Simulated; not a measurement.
**Molecular dynamics of H₃S₂O₈, charge -1**

input.yaml

```yaml
crystal:
  lattice:
    - [4.106155, -2.407486, 0.0]
    - [4.106155, 2.407486, 0.0]
    - [-3.136415, 0.0, 8.136241]
  atoms:
    - { symbol: H, position: [0.794, 0.486, 0.126] }
    - { symbol: H, position: [0.486, 0.794, 0.626] }
    - { symbol: H, position: [0.206, 0.514, 0.874] }
    - { symbol: S, position: [0.972, 0.028, 0.25] }
    - { symbol: S, position: [0.028, 0.972, 0.75] }
    - { symbol: O, position: [0.257, 0.079, 0.326] }
    - { symbol: O, position: [0.921, 0.743, 0.174] }
    - { symbol: O, position: [0.743, 0.921, 0.674] }
    - { symbol: O, position: [0.079, 0.257, 0.826] }
    - { symbol: O, position: [0.697, 0.257, 0.375] }
    - { symbol: O, position: [0.743, 0.303, 0.125] }
    - { symbol: O, position: [0.303, 0.743, 0.625] }
    - { symbol: O, position: [0.257, 0.697, 0.875] }
total_charge: -1
basis:
  ecutwfc: 420.0
kpoints:
  mp_grid: { grid: [3, 3, 2] }
hamiltonian:
  xc: pbe
scf:
  occupations: { method: fermi_dirac, width: 0.05 }
  lower_state_search: "off"
md:
  timestep: 0.5
  n_steps: 110
  ensemble: nvt_langevin
  temperature: 1500.0
  initial_velocities: maxwell_boltzmann
  seed: 773317
  friction: 0.02
```

Command:

```bash
$ dft run input.yaml --threads 1 --pin off --max-ram 3072MiB --backend cpu --events-out ev --progress --plain --runs-dir out
```

It starts from an unrelaxed structure (largest force component 11.17 eV/Å).

Output, in part (step lines):

```
md step     0: t =     0.00 fs  T =  1384.6 K  F+E_penalty+E_count = -6379.85911311 eV  E_kin = 2.326680 eV  (12 SCF iters)
md step     1: t =     0.50 fs  T =  1383.7 K  F+E_penalty+E_count = -6379.83191468 eV  E_kin = 2.325078 eV  (9 SCF iters)
md step     2: t =     1.00 fs  T =  1391.9 K  F+E_penalty+E_count = -6379.80602783 eV  E_kin = 2.338926 eV  (9 SCF iters)
md step     3: t =     1.50 fs  T =  1332.1 K  F+E_penalty+E_count = -6379.80918053 eV  E_kin = 2.238415 eV  (8 SCF iters)
md step     4: t =     2.00 fs  T =  1306.7 K  F+E_penalty+E_count = -6379.85644408 eV  E_kin = 2.195715 eV  (8 SCF iters)
md step     5: t =     2.50 fs  T =  1362.0 K  F+E_penalty+E_count = -6379.94313853 eV  E_kin = 2.288734 eV  (7 SCF iters)
md step     6: t =     3.00 fs  T =  1407.3 K  F+E_penalty+E_count = -6380.07536016 eV  E_kin = 2.364745 eV  (6 SCF iters)
md step     7: t =     3.50 fs  T =  1533.7 K  F+E_penalty+E_count = -6380.24820521 eV  E_kin = 2.577181 eV  (6 SCF iters)
[... lines left out ...]
md step   109: t =    54.50 fs  T =  2111.6 K  F+E_penalty+E_count = -6381.96733098 eV  E_kin = 3.548263 eV  (6 SCF iters)
md step   110: t =    55.00 fs  T =  2082.6 K  F+E_penalty+E_count = -6381.90147339 eV  E_kin = 3.499521 eV  (8 SCF iters)
```

The steps, from the saved trajectory:

```tsv
time (fs)	T (K)	potential energy less start (eV)
0.0	1385	0.000
1.5	1332	0.050
3.0	1407	-0.216
4.5	1802	-0.783
6.0	2293	-1.446
7.5	2518	-1.898
9.0	2632	-2.124
10.5	2475	-2.109
12.0	2364	-1.875
13.5	1941	-1.382
15.0	1650	-0.830
16.5	1169	-0.354
18.0	1273	-0.288
19.5	1616	-0.898
21.0	2051	-1.469
22.5	2265	-1.648
24.0	2401	-1.762
25.5	2129	-1.587
27.0	1874	-1.084
28.5	1452	-0.599
30.0	1275	-0.399
31.5	1388	-0.341
33.0	1397	-0.237
34.5	1425	-0.488
36.0	1460	-0.605
37.5	1369	-0.454
39.0	1411	-0.537
40.5	1634	-0.800
42.0	1560	-0.671
43.5	1748	-0.536
45.0	1811	-0.941
46.5	1815	-1.120
48.0	1668	-1.188
49.5	1918	-1.397
51.0	2157	-1.851
52.5	2343	-2.173
54.0	2254	-2.179
```

The run went to its last step. The mean temperature of the second half is 11 % above the set value. A run of 0.055 ps of so small a system gives no equilibrium averages. Limits of this set-up: charged cell in a uniform background, uncorrected.

Mean squared displacements from the first frame to the last, about the centre of mass: H 0.87 Å², S 0.04 Å², O 0.11 Å².

Last frame:

```xyz
13
Lattice="4.1062 -2.4075 0.0000 4.1062 2.4075 0.0000 -3.1364 0.0000 8.1362" Properties=species:S:1:pos:R:3
H 5.116 -1.076 0.761
H 2.590 1.853 4.128
H 0.322 0.927 7.118
S 3.551 -2.148 1.925
S 1.633 2.314 5.944
O 0.534 -0.486 2.645
O 6.553 -0.348 1.111
O 4.694 0.652 5.331
O -1.258 0.514 6.465
O 3.172 -1.102 2.866
O 4.310 -1.479 0.731
O 2.067 1.363 4.899
O 1.210 1.287 7.000
```

Time of the run: 9.9 min on 1 thread of Arm Neoverse V1 (shared host), peak memory 0.46 GiB.
